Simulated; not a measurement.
# B2Cl2F2H4N2: reading failed and doubtful runs

Aim: try 3 inputs for B2Cl2F2H4N2 as typed, read how each ends, and find what has to change.

Computed with an electronic-structure code, Gaussian basis. Level: the settings change from run to run.

## (1) The geometry

The geometry comes from an earlier relaxation with PBE0-D4 in a triple-zeta def2 set; it is a stationary point, not always the lowest conformer.

SMILES `F[B@-]1(Cl)[NH2+][B@@-](F)(Cl)[NH2+]1`, 12 atoms, charge 0, spin multiplicity 1.

Atoms are counted from 1 here; the program's logs count them from 0.

Bond lengths: F1–B2 1.359 Å, B2–Cl3 1.820 Å, B2–N4 1.593 Å, B2–N8 1.593 Å, N4–B5 1.593 Å, N4–H9 1.015 Å, N4–H10 1.012 Å, B5–F6 1.359 Å, B5–Cl7 1.820 Å, B5–N8 1.593 Å, N8–H11 1.012 Å, N8–H12 1.015 Å. Angles: F1–B2–Cl3 115.5°, F1–B2–N4 111.3°, F1–B2–N8 111.3°, Cl3–B2–N4 112.2°, Cl3–B2–N8 112.2°, N4–B2–N8 91.9°, B2–N4–B5 88.0°, B2–N4–H9 113.6°, B2–N4–H10 115.4°, B5–N4–H9 113.6°, B5–N4–H10 115.4°, H9–N4–H10 109.6°, N4–B5–F6 111.3°, N4–B5–Cl7 112.2°, N4–B5–N8 91.9°, F6–B5–Cl7 115.5°, F6–B5–N8 111.3°, Cl7–B5–N8 112.2° and more.

## (2) Attempt 1

in.yaml reads:

```yaml
crystal:
  periodic: [false, false, false]
  atoms:
    - {symbol: F, position_ang: [-0.339687, -3.699099, -3.042528]}
    - {symbol: B, position_ang: [-1.252034, -1.175465, -1.722741]}
    - {symbol: Cl, position_ang: [-4.778864, 0.250764, -2.974786]}
    - {symbol: N, position_ang: [1.259655, 1.267863, -1.775472]}
    - {symbol: B, position_ang: [1.471071, 0.954237, 1.708511]}
    - {symbol: F, position_ang: [4.086459, -0.237626, 2.534519]}
    - {symbol: Cl, position_ang: [0.438088, 4.330653, 3.598684]}
    - {symbol: N, position_ang: [-1.091541, -1.435456, 1.768371]}
    - {symbol: H, position_ang: [3.110946, 0.623135, -2.844432]}
    - {symbol: H, position_ang: [0.627423, 3.270474, -2.516769]}
    - {symbol: H, position_ang: [-2.937422, -0.828343, 2.856403]}
    - {symbol: H, position_ang: [-0.424916, -3.442352, 2.485037]}
basis:
  gaussian: {orbitals: cc-pVTZ, point_charges: [{charge: 0.50, position_ang: [5.647, -0.200, 0.832]}]}
hamiltonian: {xc: {name: revPBE0}}
scf: {lower_state_search: full}
output: {forces: true}
```

Run with:

```console
$ dft run in.yaml --threads 4 --pin off --events-out ev --progress --plain --max-ram 11315MiB
```

Output:

```text
Functional definition: revPBE0
  name "revPBE0"
  cite "Zhang & Yang, Phys. Rev. Lett. 80, 890 (1998) doi:10.1103/PhysRevLett.80.890"
  cite "Adamo & Barone, J. Chem. Phys. 110, 6158 (1999) doi:10.1063/1.478522"
  cite "Perdew, Burke & Ernzerhof, Phys. Rev. Lett. 77, 3865 (1996) doi:10.1103/PhysRevLett.77.3865"
  parameter a = 0.25
  parameter kappa = 1.245
  parameter beta = 0.06672455060314922
  exchange = (1 - a)*pbe_x(kappa = kappa, mu = beta*pi^2/3) + a*exact_x
  correlation = pbe_c(beta = beta)
1910 factors; their error is unknown
mean field evaluation 1: about -34803.5718 eV, gradient 8.1e1 eV
mean field evaluation 2: about -33516.9610 eV, gradient 3.5e2 eV
mean field evaluation 4: about -34556.4383 eV, gradient 2.1e2 eV
mean field evaluation 8: about -34819.9321 eV, gradient 4.6e1 eV
mean field evaluation 16: about -34826.4774 eV, gradient 5.9e0 eV
mean field evaluation 32: about -34826.8268 eV, gradient 7.9e-2 eV
mean field evaluation 64: about -34823.2073 eV, gradient 2.9e1 eV
mean field evaluation 96: about -34826.8271 eV, gradient 3.4e-2 eV
Error: SIGTERM received: run cancelled behind 108 evaluations of the mean field
```

It took 91 s on 4 threads of Arm Neoverse V1, shared host.

What is wrong: The run hit its time limit. The geometry is stretched to more than twice its size. The shortest distance is 2.23 Å (N8–H11), against 1.01 Å in the relaxed molecule. Fix: use the relaxed coordinates, and remove the point charge.

## (3) Attempt 2

in.yaml reads:

```yaml
crystal:
  periodic: [false, false, false]
  atoms:
    - {symbol: F, position_ang: [-0.087882, -1.588546, -1.379121]}
    - {symbol: B, position_ang: [-0.557180, -0.466867, -0.818488]}
    - {symbol: Cl, position_ang: [-2.046194, -0.075265, -1.331316]}
    - {symbol: N, position_ang: [0.701725, 0.624002, -0.938945]}
    - {symbol: B, position_ang: [0.784528, 0.427421, 0.849008]}
    - {symbol: F, position_ang: [1.752502, -0.040497, 1.263868]}
    - {symbol: Cl, position_ang: [0.111628, 2.108993, 1.730204]}
    - {symbol: N, position_ang: [-0.379072, -0.611188, 0.803291]}
    - {symbol: H, position_ang: [1.326422, 0.331065, -1.275907]}
    - {symbol: H, position_ang: [0.416644, 1.339397, -1.123635]}
    - {symbol: H, position_ang: [-1.492678, -0.474793, 1.322769]}
    - {symbol: H, position_ang: [-0.482244, -1.573184, 1.260640]}
basis:
  gaussian: {orbitals: cc-pVTZ-DK}
hamiltonian: {xc: {name: RPBE}, dispersion: d3bj}
scf: {lower_state_search: full}
relax: {f_tol: 0.0001, max_steps: 3}
output: {forces: true}
```

Same command.

Output:

```text
Functional definition: RPBE
  name "RPBE"
  cite "Hammer, Hansen & Nørskov, Phys. Rev. B 59, 7413 (1999) doi:10.1103/PhysRevB.59.7413"
  cite "Perdew, Burke & Ernzerhof, Phys. Rev. Lett. 77, 3865 (1996) doi:10.1103/PhysRevLett.77.3865"
  parameter kappa = 0.804
  parameter beta = 0.06672455060314922
  exchange = rpbe_x(kappa = kappa, mu = beta*pi^2/3)
  correlation = pbe_c(beta = beta)
1870 factors; their error is unknown
mean field evaluation 1: about -34946.2470 eV, gradient 1.0e2 eV
mean field evaluation 2: about -34899.8222 eV, gradient 1.7e2 eV
mean field evaluation 4: about -34963.3781 eV, gradient 1.6e1 eV
mean field evaluation 8: about -34963.8912 eV, gradient 1.0e-1 eV
mean field evaluation 16: about -34963.8295 eV, gradient 6.6e-3 eV
mean field -34963.82945211 eV, -1284.8970330302 hartree, gradient 3.4e-5 eV, S^2 0.000000; 0 other end points of the search recorded, 0 dependent functions left out
the calculation of the forces begins
reference -34963.82949524 eV, -1284.8970346151 hartree; 40, 40 occupied and 264, 264 virtual orbitals, 1870 factors
relax step   1: F+E_penalty+E_count = -34965.52240698 eV  Δ(F+E_penalty+E_count) = +0.000e0 eV  max|allowed force component| = 2.041e1 eV/Å  Δτ_max = 0.0000 Å  (35 SCF iters, accepted)
these checks for a lower state are left out or cut short: starts, cluster_reference, orbital_swaps, neighbouring_geometries, increment
1870 factors; their error is unknown
mean field evaluation 32: about -34970.5306 eV, gradient 1.3e-5 eV
mean field -34970.53060012 eV, -1285.1432956773 hartree, gradient 1.3e-5 eV, S^2 0.000000; 0 other end points of the search recorded, 0 dependent functions left out
the calculation of the forces begins
reference -34970.53064315 eV, -1285.1432972587 hartree; 40, 40 occupied and 264, 264 virtual orbitals, 1870 factors
relax step   2: F+E_penalty+E_count = -34972.21501171 eV  Δ(F+E_penalty+E_count) = -6.693e0 eV  max|allowed force component| = 3.804e0 eV/Å  Δτ_max = 0.1927 Å  (36 SCF iters, accepted)
these checks for a lower state are left out or cut short: starts, cluster_reference, orbital_swaps, neighbouring_geometries, increment
1870 factors; their error is unknown
mean field -34971.37694867 eV, -1285.1743984131 hartree, gradient 1.7e-5 eV, S^2 0.000000; 0 other end points of the search recorded, 0 dependent functions left out
the calculation of the forces begins
reference -34971.37699162 eV, -1285.1743999913 hartree; 40, 40 occupied and 264, 264 virtual orbitals, 1870 factors
relax step   3: F+E_penalty+E_count = -34973.08931108 eV  Δ(F+E_penalty+E_count) = -8.743e-1 eV  max|allowed force component| = 1.337e0 eV/Å  Δτ_max = 0.1002 Å  (31 SCF iters, accepted)
Error: geometry relaxation did not converge after 3 steps: max|allowed force component| = 1.34e0 eV/Å (threshold 1.0e-4). Raise `relax.max_steps` over both its present limit and 3, loosen `relax.f_tol`, or start from a geometry closer to equilibrium. Where this run's directory can be resumed (`checkpoint.write`), a resume goes on for up to `relax.max_steps` more
```

It took 17 s on 4 threads of Arm Neoverse V1, shared host; peak memory 0.6 GiB.

What is wrong: It stopped unconverged. The relaxation is allowed too few steps for its threshold. The start was also shaken off the relaxed geometry, so there is far to go. Cure: raise relax.max_steps.

## (4) Attempt 3

in.yaml reads:

```yaml
crystal:
  periodic: [false, false, false]
  atoms:
    - {symbol: F, position_ang: [-0.317861, -3.071953, -2.734072]}
    - {symbol: B, position_ang: [-1.207293, -0.769790, -1.666259]}
    - {symbol: Cl, position_ang: [-4.049232, 0.015394, -2.254941]}
    - {symbol: N, position_ang: [0.729179, 1.204221, -1.431796]}
    - {symbol: B, position_ang: [1.558796, 1.035676, 2.022369]}
    - {symbol: F, position_ang: [3.673447, -0.188448, 2.208387]}
    - {symbol: Cl, position_ang: [0.739703, 3.183482, 3.201009]}
    - {symbol: N, position_ang: [-1.662052, -1.372904, 1.803432]}
    - {symbol: H, position_ang: [2.568875, 0.702453, -2.959073]}
    - {symbol: H, position_ang: [0.355980, 2.487485, -2.167822]}
    - {symbol: H, position_ang: [-2.795438, -0.878558, 2.316459]}
    - {symbol: H, position_ang: [-0.756105, -2.808532, 2.692730]}
basis:
  gaussian: {orbitals: aug-pcseg-2, fitting: {mean_field: def2-universal-jkfit}}
magnetization: {spin_polarized: true, initial_magnetization: 2}
hamiltonian: {xc: {name: wB97X}}
```

Launched as before.

Output:

```text
Functional definition: wB97X
  name "wB97X"
  cite "Chai & Head-Gordon, J. Chem. Phys. 128, 084106 (2008) doi:10.1063/1.2834918"
  cite "Becke, J. Chem. Phys. 107, 8554 (1997) doi:10.1063/1.475007"
  parameter omega = 0.3/bohr
  parameter cx = 0.157706
  parameter cx1 = 0.726479
  parameter cx2 = 1.04760
  parameter cx3 = -5.70635
  parameter cx4 = 13.2794
  parameter css1 = -4.33879
  parameter css2 = 18.2308
  parameter css3 = -31.7430
  parameter css4 = 17.2901
  parameter cos1 = 2.37031
  parameter cos2 = -11.3995
  parameter cos3 = 6.58405
  parameter cos4 = -3.78132
  # The coefficients of nought are those of the uniform gas.
  exchange = spin_sum(e_x_unif_sr(omega)*poly(b97_u_x, 1 - cx, cx1, cx2, cx3, cx4)) + cx*exact_x_sr(omega)
      + exact_x_lr(omega)
  correlation = spin_sum(e_c_pw_same_spin*poly(b97_u_same, 1, css1, css2, css3, css4))
      + integral(e_c_pw_opposite_spin*poly(b97_u_opposite, 1, cos1, cos2, cos3, cos4))
786 factors; integrals over basis functions are off by at most 1.6e0 eV
786 factors; integrals over basis functions are off by at most 8.8e-3 eV
mean field evaluation 1: about -34817.8141 eV, gradient 6.1e1 eV
mean field evaluation 2: about -34071.9861 eV, gradient 2.3e2 eV
mean field evaluation 4: about -34823.5068 eV, gradient 4.2e1 eV
mean field evaluation 8: about -34823.5066 eV, gradient 4.2e1 eV
mean field evaluation 16: about -34847.0899 eV, gradient 6.3e0 eV
Error: SIGTERM received: run cancelled behind 30 evaluations of the mean field
```

Wall time 91 s (4 threads of Arm Neoverse V1, shared host).

Diagnosis: Time ran out. The coordinates are in bohr but typed as ångström. The shortest distance is 1.34 Å (N8–H11), against 1.01 Å in the relaxed molecule. It also asks for charge 0 and multiplicity 3, another species or state than the molecule above. Cure: take the coordinates from the file in ångström, and set charge and spin to those of the species named.

## (5) Summary

```tsv
attempt	level	ended	cause	time
1	revPBE0/cc-pVTZ	timeout	the geometry is stretched to more than twice its size	91 s
2	RPBE/cc-pVTZ-DK	not converged	the relaxation is allowed too few steps for its threshold	17 s
3	wB97X/aug-pcseg-2	timeout	the coordinates are in bohr but typed as ångström	91 s
```

In words: 2 timeout, 1 not converged.
